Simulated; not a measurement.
# YIr2: candidate structures, part 4 of 4

Aim: relax 2 candidate structures of YIr2 by the same steps and rank them by energy.

DFT PBE, scalar-relativistic, plane waves, PAW. Earlier steps stand in the parts before.

## Step 8: Full relaxation (candidate B)

The input, input.yaml:

```yaml
crystal:
  lattice:
    - [2.0154431177, 1.1636166265, 4.9934611773]
    - [-2.0154431177, 1.1636166265, 4.9934611773]
    - [0.0, -2.3272332531, 4.9934611773]
  atoms:
    - { symbol: "Y", position: [0.0, 0.0, 0.0] }
    - { symbol: Ir, position: [0.8093299152, 0.8093299152, 0.8093299152] }
    - { symbol: Ir, position: [0.1906700848, 0.1906700848, 0.1906700848] }
basis:
  ecutwfc: 420
kpoints:
  mp_grid: { grid: [12, 12, 12] }
hamiltonian:
  xc: pbe
scf:
  occupations: { method: gaussian, width: 0.1 }
output:
  forces: true
  stress: true
  eigenvalues: true
relax:
  adjacent_minimum: "off"
  f_tol: 0.01
  max_steps: 80
  cell: { stress_tol: 0.05 }
```

Started as:

```bash
> dft run input.yaml --threads 1 --pin off --max-ram 2560MiB --backend cpu --events-out ev --progress --plain --runs-dir out
```

Log:

```text
Warning: RAYON_NUM_THREADS=1 ignored (pool sized by the plan → 1); use --threads N
Engine: dft, x86_64-unknown-linux-gnu
Pseudopotentials: kind: paw
Pseudopotential: Y, paw, valence charge 11, recommended cutoff 420 eV (normal), Y.paw
Pseudopotential: Ir, paw, valence charge 17, recommended cutoff 420 eV (normal), Ir.paw
Functional definition: PBE
  parameter kappa = 0.804
  parameter beta = 0.06672455060314922
  exchange = pbe_x(kappa = kappa, mu = beta*pi^2/3)
  correlation = pbe_c(beta = beta)
Crystal: 3 atoms, lattice volume = 70.264 Å³
Basis set: ecut = 420 eV, 1373 PW (Γ), exchange–correlation on 80×80×80 points (8 copies of the dense FFT grid, shifted against one another)
Bands: 27, of which v1, the nominal top of the filled ones, is band 23 counted from 1 (22 counted from 0)
Symmetry: 12 space group operations
Space group: R-3m (ITA 166), of the structure as read, at distance tolerance 4.1e-5 Å
k-points: 189 of 1728
Non-local potential: Y, projectors of the file, l = 0: 3, l = 1: 2, l = 2: 2, l = 3: 1
Non-local potential: Ir, projectors of the file, l = 0: 3, l = 1: 2, l = 2: 2, l = 3: 1
PAW form: soft (Blöchl's): semilocal exchange-correlation on the pseudo side does not see the compensation charge
PAW one-centre angular grid: Y, 590 points (default); XC on 64 Gauss nodes
PAW one-centre angular grid: Ir, 590 points (default); XC on 64 Gauss nodes
Initial density: superposition of atomic densities (neutral atoms: chi_scale 0, normalization atom), corrected by the library's trained network
Initial wavefunctions: pseudopotential atomic-orbital guess
Functional: x = pbe(κ = 0.804, μ = 0.2195149727645171), c = pbe(β = 0.06672455060314922)
SCF iter   1: F=—  HF=-27719.533339 eV  |F-HF|=—  |Δ(HF+E_count)|=         —  Δρ=7.47e-3  dr2=1.65e-2  ethr=1.77e-3  ⟨swp⟩=4.8  Hψ=18971  notcnv=0
preconditioner: auto → Kerker (q_TF=auto, 2.533 Å⁻¹)  [metal: Δε(μ)=0.008 eV  Ē_g=9.162 eV  σ=0.100 eV  W_gap=0.04  n_scr=22 (ndim 8)  ℏωp=23.0 eV  f_vac=0.000  D(μ)=2.92/eV (n_scr^D=22)]
SCF iter   2: F=—  HF=-27719.535936 eV  |F-HF|=—  |Δ(HF+E_count)|=   2.60e-3  Δρ=4.27e-3  dr2=7.06e-3  ethr=3.66e-5  ⟨swp⟩=1.8  Hψ=7120  notcnv=0
SCF iter   3: F=—  HF=-27719.537386 eV  |F-HF|=—  |Δ(HF+E_count)|=   1.45e-3  Δρ=5.74e-4  dr2=3.57e-4  ethr=1.57e-5  ⟨swp⟩=2.1  Hψ=6954  notcnv=0
SCF iter   4: F=—  HF=-27719.537432 eV  |F-HF|=—  |Δ(HF+E_count)|=   4.63e-5  Δρ=1.61e-4  dr2=3.25e-5  ethr=7.93e-7  ⟨swp⟩=2.4  Hψ=6964  notcnv=0
SCF iter   5: F=—  HF=-27719.537426 eV  |F-HF|=—  |Δ(HF+E_count)|=   6.26e-6  Δρ=4.78e-5  dr2=1.81e-6  ethr=7.22e-8  ⟨swp⟩=2.0  Hψ=5711  notcnv=0
SCF iter   6: F=—  HF=-27719.537427 eV  |F-HF|=—  |Δ(HF+E_count)|=   5.54e-7  Δρ=1.29e-5  dr2=1.85e-7  ethr=4.03e-9  ⟨swp⟩=2.1  Hψ=6679  notcnv=0
SCF iter   7: F=-27719.537427 eV  HF=-27719.537427 eV  |F-HF|=2.63e-9  |Δ(HF+E_count)|=   3.05e-8  Δρ=3.59e-6  dr2=1.29e-8  ethr=2.22e-10  ⟨swp⟩=4.0  Hψ=16925  notcnv=0
the search or the solves at the SCF's close seem to have found levels that the self-consistency loop had missed (the run counts 1). By its estimate they hold under 1e-12 electrons; where the run keeps them, the occupations were computed again with them
SCF 1 converged in 7 iterations: F = -27719.537427 eV  dr2 = 1.29e-8
relax step   1: F+E_penalty+E_count = -27719.53742670 eV  Δ(F+E_penalty+E_count) = +0.000e0 eV  max|allowed force component| = 8.324e-3 eV/Å  Δτ_max = 0.0000 Å  P = -0.069 GPa  Ω = 70.264 Å³  (7 SCF iters, dr2 threshold 1.00e-7 eV, accepted)
Crystal: 3 atoms, lattice volume = 70.172 Å³
Initial density: handed on by an earlier stage of this run
Initial wavefunctions: those handed on with the density
iter 1 solved again at ethr=1.47e-7 eV; its pass at ethr=3.10e-3 eV (dr2=6.60e-5 eV) is discarded
SCF iter   1: F=—  HF=-27719.537537 eV  |F-HF|=—  |Δ(HF+E_count)|=         —  Δρ=2.64e-4  dr2=7.85e-5  ethr=1.47e-7  ⟨swp⟩=3.1  Hψ=25075  notcnv=0
preconditioner: auto → Kerker (q_TF=auto, 2.534 Å⁻¹)  [metal: Δε(μ)=0.005 eV  Ē_g=9.166 eV  σ=0.100 eV  W_gap=0.03  n_scr=22 (ndim 8)  ℏωp=23.0 eV  f_vac=0.000  D(μ)=2.86/eV (n_scr^D=22)]
SCF iter   2: F=—  HF=-27719.537519 eV  |F-HF|=—  |Δ(HF+E_count)|=   1.80e-5  Δρ=1.48e-4  dr2=2.83e-5  ethr=1.47e-7  ⟨swp⟩=1.1  Hψ=5113  notcnv=0
SCF iter   3: F=—  HF=-27719.537510 eV  |F-HF|=—  |Δ(HF+E_count)|=   8.78e-6  Δρ=2.60e-5  dr2=9.75e-7  ethr=6.29e-8  ⟨swp⟩=2.1  Hψ=6561  notcnv=0
iter 4 did not close the SCF: its close was put off for the readings that it lacked (scf_convergence_deferred on its scf_iter line)
SCF iter   4: F=-27719.537510 eV  HF=-27719.537510 eV  |F-HF|=2.52e-9  |Δ(HF+E_count)|=   2.62e-7  Δρ=8.51e-6  dr2=5.35e-8  ethr=2.17e-9  ⟨swp⟩=2.1  Hψ=6921  notcnv=0
iter 5 did not close the SCF: its close was put off for the readings that it lacked (scf_convergence_deferred on its scf_iter line)
SCF iter   5: F=-27719.537510 eV  HF=-27719.537510 eV  |F-HF|=4.29e-10  |Δ(HF+E_count)|=   4.13e-9  Δρ=2.02e-6  dr2=4.52e-9  ethr=1.19e-10  ⟨swp⟩=2.4  Hψ=7334  notcnv=0
SCF iter   6: F=-27719.537510 eV  HF=-27719.537510 eV  |F-HF|=1.38e-10  |Δ(HF+E_count)|=  7.86e-10  Δρ=5.68e-7  dr2=1.85e-10  ethr=1.00e-11  ⟨swp⟩=1.5  Hψ=13062  notcnv=0
SCF 2 converged in 6 iterations: F = -27719.537510 eV  dr2 = 1.85e-10
relax step   2: F+E_penalty+E_count = -27719.53751020 eV  Δ(F+E_penalty+E_count) = -8.351e-5 eV  max|allowed force component| = 3.770e-3 eV/Å  Δτ_max = 0.0001 Å  P = +0.105 GPa  Ω = 70.172 Å³  energy of the carried Pulay correction = +1.257e-5 eV  (6 SCF iters, dr2 threshold 1.58e-7 eV, accepted)
Crystal: 3 atoms, lattice volume = 70.259 Å³
iter 1 solved again at ethr=1.28e-7 eV; its pass at ethr=3.10e-3 eV (dr2=5.75e-5 eV) is discarded
SCF iter   1: F=—  HF=-27719.537518 eV  |F-HF|=—  |Δ(HF+E_count)|=         —  Δρ=1.76e-4  dr2=6.55e-5  ethr=1.28e-7  ⟨swp⟩=2.3  Hψ=23817  notcnv=0
preconditioner: auto → Kerker (q_TF=auto, 2.533 Å⁻¹)  [metal: Δε(μ)=0.003 eV  Ē_g=9.163 eV  σ=0.100 eV  W_gap=0.02  n_scr=22 (ndim 8)  ℏωp=23.0 eV  f_vac=0.000  D(μ)=2.87/eV (n_scr^D=22)]
SCF iter   2: F=—  HF=-27719.537513 eV  |F-HF|=—  |Δ(HF+E_count)|=   5.41e-6  Δρ=8.48e-5  dr2=1.83e-5  ethr=1.28e-7  ⟨swp⟩=1.0  Hψ=5103  notcnv=0
SCF iter   3: F=—  HF=-27719.537507 eV  |F-HF|=—  |Δ(HF+E_count)|=   5.38e-6  Δρ=1.73e-5  dr2=7.16e-7  ethr=4.06e-8  ⟨swp⟩=1.5  Hψ=5240  notcnv=0
iter 4 did not close the SCF: its close was put off for the readings that it lacked (scf_convergence_deferred on its scf_iter line)
SCF iter   4: F=-27719.537507 eV  HF=-27719.537507 eV  |F-HF|=8.81e-9  |Δ(HF+E_count)|=   2.05e-7  Δρ=4.73e-6  dr2=2.97e-8  ethr=1.59e-9  ⟨swp⟩=2.3  Hψ=6772  notcnv=0
iter 5 did not close the SCF: its close was put off for the readings that it lacked (scf_convergence_deferred on its scf_iter line)
SCF iter   5: F=-27719.537507 eV  HF=-27719.537507 eV  |F-HF|=3.49e-10  |Δ(HF+E_count)|=   4.31e-9  Δρ=1.50e-6  dr2=2.95e-9  ethr=6.60e-11  ⟨swp⟩=2.0  Hψ=7059  notcnv=0
SCF iter   6: F=-27719.537507 eV  HF=-27719.537507 eV  |F-HF|=2.91e-11  |Δ(HF+E_count)|=  3.17e-10  Δρ=3.70e-7  dr2=1.21e-10  ethr=6.56e-12  ⟨swp⟩=1.5  Hψ=12941  notcnv=0
SCF 3 converged in 6 iterations: F = -27719.537507 eV  dr2 = 1.21e-10
relax step   3: F+E_penalty+E_count = -27719.53750700 eV  Δ(F+E_penalty+E_count) = +3.206e-6 eV  max|allowed force component| = 5.626e-3 eV/Å  Δτ_max = 0.0002 Å  P = -0.051 GPa  Ω = 70.259 Å³  energy of the carried Pulay correction = -6.365e-6 eV  (6 SCF iters, dr2 threshold 4.67e-8 eV, accepted)
Crystal: 3 atoms, lattice volume = 70.235 Å³
iter 1 solved again at ethr=2.93e-8 eV; its pass at ethr=3.10e-3 eV (dr2=1.32e-5 eV) is discarded
SCF iter   1: F=—  HF=-27719.537524 eV  |F-HF|=—  |Δ(HF+E_count)|=         —  Δρ=7.62e-5  dr2=1.25e-5  ethr=2.93e-8  ⟨swp⟩=3.0  Hψ=22932  notcnv=0
preconditioner: auto → Kerker (q_TF=auto, 2.533 Å⁻¹)  [metal: Δε(μ)=0.005 eV  Ē_g=9.163 eV  σ=0.100 eV  W_gap=0.03  n_scr=22 (ndim 8)  ℏωp=23.0 eV  f_vac=0.000  D(μ)=2.87/eV (n_scr^D=22)]
SCF iter   2: F=—  HF=-27719.537521 eV  |F-HF|=—  |Δ(HF+E_count)|=   2.54e-6  Δρ=3.45e-5  dr2=3.17e-6  ethr=2.77e-8  ⟨swp⟩=1.0  Hψ=5103  notcnv=0
SCF iter   3: F=—  HF=-27719.537519 eV  |F-HF|=—  |Δ(HF+E_count)|=   1.97e-6  Δρ=7.37e-6  dr2=1.66e-7  ethr=7.05e-9  ⟨swp⟩=1.1  Hψ=5126  notcnv=0
iter 4 did not close the SCF: its close was put off for the readings that it lacked (scf_convergence_deferred on its scf_iter line)
SCF iter   4: F=-27719.537519 eV  HF=-27719.537519 eV  |F-HF|=2.80e-9  |Δ(HF+E_count)|=   4.22e-8  Δρ=2.11e-6  dr2=5.51e-9  ethr=3.68e-10  ⟨swp⟩=1.1  Hψ=5132  notcnv=0
iter 5 did not close the SCF: its close was put off for the readings that it lacked (scf_convergence_deferred on its scf_iter line)
SCF iter   5: F=-27719.537519 eV  HF=-27719.537519 eV  |F-HF|=1.31e-10  |Δ(HF+E_count)|=   1.70e-9  Δρ=6.55e-7  dr2=4.86e-10  ethr=1.22e-11  ⟨swp⟩=2.0  Hψ=7117  notcnv=0
SCF iter   6: F=-27719.537519 eV  HF=-27719.537519 eV  |F-HF|=2.91e-11  |Δ(HF+E_count)|=  3.64e-11  Δρ=2.07e-7  dr2=4.12e-11  ethr=1.08e-12  ⟨swp⟩=1.5  Hψ=13616  notcnv=0
SCF 4 converged in 6 iterations: F = -27719.537519 eV  dr2 = 4.12e-11
relax step   4: F+E_penalty+E_count = -27719.53751929 eV  Δ(F+E_penalty+E_count) = -1.229e-5 eV  max|allowed force component| = 7.563e-4 eV/Å  Δτ_max = 0.0001 Å  P = +0.001 GPa  Ω = 70.235 Å³  energy of the carried Pulay correction = -1.729e-7 eV  (6 SCF iters, dr2 threshold 1.08e-8 eV, accepted)
Initial wavefunctions: pseudopotential atomic-orbital guess (no wavefunctions were taken with the density)
iter 1 solved again at ethr=1.40e-7 eV; its pass at ethr=3.10e-3 eV (dr2=6.29e-5 eV) is discarded
SCF iter   1: F=—  HF=-27719.537516 eV  |F-HF|=—  |Δ(HF+E_count)|=         —  Δρ=3.61e-5  dr2=1.97e-8  ethr=1.40e-7  ⟨swp⟩=3.1  Hψ=32147  notcnv=0
eigensolver tolerance schedule: the retry pair's looser diagonalisation over-reported the residual by 3192.07 of it (diagonalisation noise at 0.17 of the residual, at the tolerance the schedule requests for it); recorded, not acted on — ethr = c·dr2/N_el stays at c = 1.0e-1
SCF iter   2: F=—  HF=-27719.537519 eV  |F-HF|=—  |Δ(HF+E_count)|=   3.10e-6  Δρ=1.83e-5  dr2=5.18e-9  ethr=4.37e-11  ⟨swp⟩=2.8  Hψ=10020  notcnv=0
SCF iter   3: F=—  HF=-27719.537521 eV  |F-HF|=—  |Δ(HF+E_count)|=   1.84e-6  Δρ=8.73e-7  dr2=2.32e-10  ethr=1.15e-11  ⟨swp⟩=1.2  Hψ=5150  notcnv=0
SCF iter   4: F=—  HF=-27719.537521 eV  |F-HF|=—  |Δ(HF+E_count)|=   2.95e-9  Δρ=1.94e-7  dr2=3.78e-11  ethr=1.00e-12  ⟨swp⟩=1.0  Hψ=5115  notcnv=0
iter 5 did not close the SCF: its close was put off for the readings that it lacked (scf_convergence_deferred on its scf_iter line)
SCF iter   5: F=-27719.537521 eV  HF=-27719.537521 eV  |F-HF|=3.64e-12  |Δ(HF+E_count)|=  3.64e-12  Δρ=2.56e-8  dr2=9.00e-13  ethr=1.00e-12  ⟨swp⟩=1.0  Hψ=5103  notcnv=0
iter 6 did not close the SCF: its close was put off for the readings that it lacked (scf_convergence_deferred on its scf_iter line)
SCF iter   6: F=-27719.537521 eV  HF=-27719.537521 eV  |F-HF|=1.82e-11  |Δ(HF+E_count)|=  1.09e-11  Δρ=1.17e-8  dr2=1.59e-13  ethr=1.00e-12  ⟨swp⟩=1.0  Hψ=5103  notcnv=0
iter 7 did not close the SCF: its close was put off for the readings that it lacked (scf_convergence_deferred on its scf_iter line)
SCF iter   7: F=-27719.537521 eV  HF=-27719.537521 eV  |F-HF|=7.28e-12  |Δ(HF+E_count)|=  7.28e-12  Δρ=6.27e-9  dr2=3.26e-14  ethr=1.00e-12  ⟨swp⟩=1.0  Hψ=5103  notcnv=0
iter 8 did not close the SCF: its close was put off for the readings that it lacked (scf_convergence_deferred on its scf_iter line)
SCF iter   8: F=-27719.537521 eV  HF=-27719.537521 eV  |F-HF|=7.28e-12  |Δ(HF+E_count)|=  1.46e-11  Δρ=2.22e-9  dr2=4.42e-15  ethr=1.00e-12  ⟨swp⟩=1.0  Hψ=5103  notcnv=0
SCF iter   9: F=-27719.537521 eV  HF=-27719.537521 eV  |F-HF|=7.28e-12  |Δ(HF+E_count)|=  7.28e-12  Δρ=2.77e-10  dr2=9.67e-17  ethr=1.00e-12  ⟨swp⟩=2.0  Hψ=12711  notcnv=0
SCF 5 converged in 9 iterations: F = -27719.537521 eV  dr2 = 9.67e-17
relax step   5: F+E_penalty+E_count = -27719.53752098 eV  Δ(F+E_penalty+E_count) = -1.694e-6 eV  max|allowed force component| = 7.532e-4 eV/Å  Δτ_max = 0.0000 Å  P = +0.000 GPa  Ω = 70.235 Å³  stress off target by 1.50e-3 GPa  SCF on the basis re-selected at this cell (its energy is not comparable with the rows above)  (9 SCF iters)
basis re-selected at this cell: Δ(F+E_penalty+E_count) = -1.694e-6 eV, ΔP = -0.000 GPa vs the last step (what re-selecting the basis moved, of the pressure what is left beyond the Pulay correction that the steps carried, after the strain that the cell walked since its last selection, with what the two solves' SCF thresholds leave and, on support functions, any second-order correction that the steps lacked; it is no measure of the basis error at this ecutwfc). This SCF's stress stands 1.50e-3 GPa from its target on what of the cell is left free (relax.cell.stress_tol is 5.00e-2 GPa) and its largest allowed force component is 7.53e-4 eV/Å (relax.f_tol is 1.00e-2 eV/Å): within both
SCF converged after 9 iterations
Free energy (F): -27719.537521 eV
Harris-Foulkes:  -27719.537521 eV  (|F-HF|=7.28e-12)
Internal energy: -27719.523176 eV  (E = F + TS)
E sigma→0 (E₀):  -27719.530349 eV
Entropy (-TS):   -0.014345 eV (-4.782 meV/atom)
Fermi energy:    14.034854 eV
--- Per-component energies (eV) ---
  E_band       = -619.637409
  E_kinetic    = 1546.807381
  E_local      = -4757.637479  (includes V_loc(G=0)·N_el)
  E_nonlocal   = 198.656755
  E_hartree    = 1853.447474
  E_xc         = -706.777331
  E_vxc        = -795.759547  (∫ρ·V_xc dr)
  E_paw        = -21273.089841  (= ΣΔE_a)
  E_vpaw       = -518.599597  (= ΣTr[D̂ρ^β])
  E_aug_tail   = 0.000131  (compensation charges beyond the density's cutoff)
  E_ewald      = -4580.930266
  E_smearing   = -0.014345  (= −TS)
  E_closure    = 0.000000  (closes the sum)
  Σ components = -27719.537521   (vs F -27719.537521, Δ=0.00e0)
--- Forces (eV/Å), atoms counted from 1 ---
  atom   1  Y     -0.00000000     0.00000000     0.00000000
  atom   2  Ir    -0.00000000     0.00000000    -0.00075324
  atom   3  Ir    -0.00000000    -0.00000000     0.00075324
  max |Σ_I F_I| component: 9.25e-18 eV/Å
--- Stress (GPa, compression-positive) ---
       -0.000052       0.000000      -0.000000
        0.000000      -0.000052      -0.000000
       -0.000000      -0.000000       0.001499
  P = ⅓ Tr σ = 0.0005 GPa (0.005 kbar)
--- Band table (eV; the first three rows and the last of 189) ---
  k-point 0: bands = ["-78.3574", "-78.2207", "-35.6471", "-35.6471", "-35.0083", "-34.9852", "-34.9407", "-34.9407", "-28.6636", "-8.6747", "-8.6067", "-8.6067", "6.5584", "9.5395", "9.5395", "9.6722", "9.6722", "10.4844", "11.2882", "12.8655", "12.8655", "13.2993", "13.2993", "13.7843", "15.0612", "16.6740", "16.6740"]
  k-point 1: bands = ["-78.3553", "-78.2228", "-35.6515", "-35.6420", "-35.0195", "-35.0043", "-34.9361", "-34.9159", "-28.6628", "-8.6743", "-8.6157", "-8.6089", "6.6711", "9.3092", "9.4029", "9.8284", "9.8874", "10.5251", "11.2671", "12.6912", "12.7100", "13.4375", "13.4526", "13.8360", "14.8952", "16.6316", "16.7176"]
  k-point 2: bands = ["-78.3493", "-78.2288", "-35.6633", "-35.6273", "-35.0752", "-34.9928", "-34.9237", "-34.8871", "-28.6609", "-8.6733", "-8.6400", "-8.6151", "6.9960", "9.0337", "9.3040", "9.9358", "10.1937", "10.5284", "11.2465", "12.4377", "12.4387", "13.6633", "13.6772", "14.0137", "14.6330", "16.4716", "16.7905"]
  k-point 188: bands = ["-78.3574", "-78.2207", "-35.6471", "-35.6471", "-35.0103", "-34.9851", "-34.9407", "-34.9407", "-28.6582", "-8.7148", "-8.6029", "-8.6029", "7.3656", "9.2478", "9.2478", "9.7870", "9.7870", "10.3587", "10.6270", "11.7761", "12.3967", "12.3967", "13.9185", "13.9185", "16.6868", "16.6868", "18.1249"]
--- Relaxed structure (4 steps of the walk, 4 accepted, 1 SCFs on fresh bases) ---
  F+E_penalty+E_count = -27719.53752098 eV   max|allowed force component| = 7.532e-4 eV/Å   (the final SCF, on the basis selected at the relaxed cell)
  cell:  # Å, volume = 70.2347 Å³
    - [2.0165653606953353, 1.1642645538192857, 4.985822318368555]
    - [-2.0165653606953353, 1.1642645538192857, 4.985822318368555]
    - [1.0228948499778274e-33, -2.3285291076884946, 4.985822318356897]
  atoms:
    - { symbol: Y, position: [-3.0156164175874554e-22, -3.0156164175871366e-22, -3.0156164175224205e-22] }
    - { symbol: Ir, position: [0.8093568764649977, 0.8093568764649977, 0.8093568764649977] }
    - { symbol: Ir, position: [0.19064312353500218, 0.19064312353500218, 0.19064312353500218] }
```

Run time: 40 s. Hardware: 1 thread of Intel Xeon 6975P-C (Granite Rapids), shared host; peak memory 0.61 GiB.

The steps of the relaxation:

| step | E - E(step 1) (eV/cell) | largest force component (eV/Å) | pressure (GPa) | volume (Å³) |
| --- | --- | --- | --- | --- |
| 1 | 0.0000 | 0.0083 | -0.07 | 70.26 |
| 2 | -0.0001 | 0.0038 | 0.10 | 70.17 |
| 3 | -0.0001 | 0.0056 | -0.05 | 70.26 |
| 4 | -0.0001 | 0.0008 | 0.00 | 70.23 |
| 5 | -0.0001 | 0.0008 | 0.00 | 70.23 |

Step 1 is the start. Step 5 repeats the geometry before it on a plane-wave basis chosen anew for that cell, so its energy need not be comparable with the rows above.

Lengths and angles in the start's conventional setting:

|  | before | after | change |
| --- | --- | --- | --- |
| a (Å) | 4.031 | 4.033 | +0.1 % |
| b (Å) | 4.031 | 4.033 | +0.1 % |
| c (Å) | 14.980 | 14.957 | -0.2 % |
| volume (Å³/atom) | 23.42 | 23.41 | 0.0 % |
| shortest distance (Å) | 2.436 | 2.436 | 0.0 % |
| space group (0.01 Å) | R-3m | R-3m | same |

Forces and stress were held to the start's 12 operations: a distortion of lower symmetry was not tested.

## Step 9: Changing settings: preconditioner ldos

The input, input.yaml:

```yaml
crystal:
  lattice:
    - [2.0165653607, 1.1642645538, 4.9858223184]
    - [-2.0165653607, 1.1642645538, 4.9858223184]
    - [0.0, -2.3285291077, 4.9858223184]
  atoms:
    - { symbol: "Y", position: [0.0, 0.0, 0.0] }
    - { symbol: Ir, position: [0.8093568765, 0.8093568765, 0.8093568765] }
    - { symbol: Ir, position: [0.1906431235, 0.1906431235, 0.1906431235] }
basis:
  ecutwfc: 420
kpoints:
  mp_grid: { grid: [12, 12, 12] }
hamiltonian:
  xc: pbe
scf:
  occupations: { method: gaussian, width: 0.1 }
  mixing: { preconditioner: ldos }
output:
  forces: true
  eigenvalues: true
  stress: true
```

Started as:

```bash
> dft run input.yaml --threads 1 --pin off --max-ram 2560MiB --backend cpu --events-out ev --progress --plain --runs-dir out
```

Log, shortened:

```text
Warning: RAYON_NUM_THREADS=1 ignored (pool sized by the plan → 1); use --threads N
[...]
[... 4 set-up lines as earlier in the session ...]
[...]
Crystal: 3 atoms, lattice volume = 70.235 Å³
[...]
Fermi energy:    14.034880 eV
[...]
--- Forces (eV/Å), atoms counted from 1 ---
  atom   1  Y     -0.00000000     0.00000000     0.00000000
  atom   2  Ir     0.00000000     0.00000000    -0.00086670
  atom   3  Ir    -0.00000000    -0.00000000     0.00086670
[...]
--- Stress (GPa, compression-positive) ---
       -0.000774       0.000000       0.000000
        0.000000      -0.000774      -0.000000
        0.000000      -0.000000       0.002093
  P = ⅓ Tr σ = 0.0002 GPa (0.002 kbar)
--- Band table (eV; the first three rows and the last of 189) ---
[... band rows left out ...]
[...]
```

It took 7.2 s on 1 thread of Intel Xeon 6975P-C (Granite Rapids), shared host; peak memory 0.58 GiB.

| run | ending | energy change | pressure (GPa) | gap (eV) | force (eV/Å) | cycles | time |
| --- | --- | --- | --- | --- | --- | --- | --- |
| step 8 | converged | 0 | 0.0 | 0.00 | 0.00 | - | 40 s |
| variant | converged | 0.0 meV/atom | 0.0 | 0.00 | 0.00 | 6 | 7.2 s |

The changed mixing doesn't alter the result here (within 0.5 meV/atom).

## Step 10: Results

What follows sums up all 4 parts.

Formation energies count from the elements, computed with the same settings in runs not shown here.

| candidate | start | space group at the end | atoms | volume (Å³/atom) | energy above the lowest (meV/atom) | gap on the mesh (eV) | formation energy (eV/atom) |
| --- | --- | --- | --- | --- | --- | --- | --- |
| A | structure reported for this formula (Fd-3m, No. 227) | Fd-3m | 6 | 18.15 | 0.0 | 0.00 | -0.802 |
| B | cadmium chloride type (R-3m, No. 166) | R-3m | 3 | 23.41 | 723.4 | 0.00 | -0.079 |

**Reading.** The lowest is A, in Fd-3m; B follows 723 meV/atom higher. Other structures, not tried here, may lie lower. With -0.80 eV/atom the lowest lies under the elements, which doesn't yet make it stable against other compounds of them. The runs treat Ir without spin-orbit coupling.
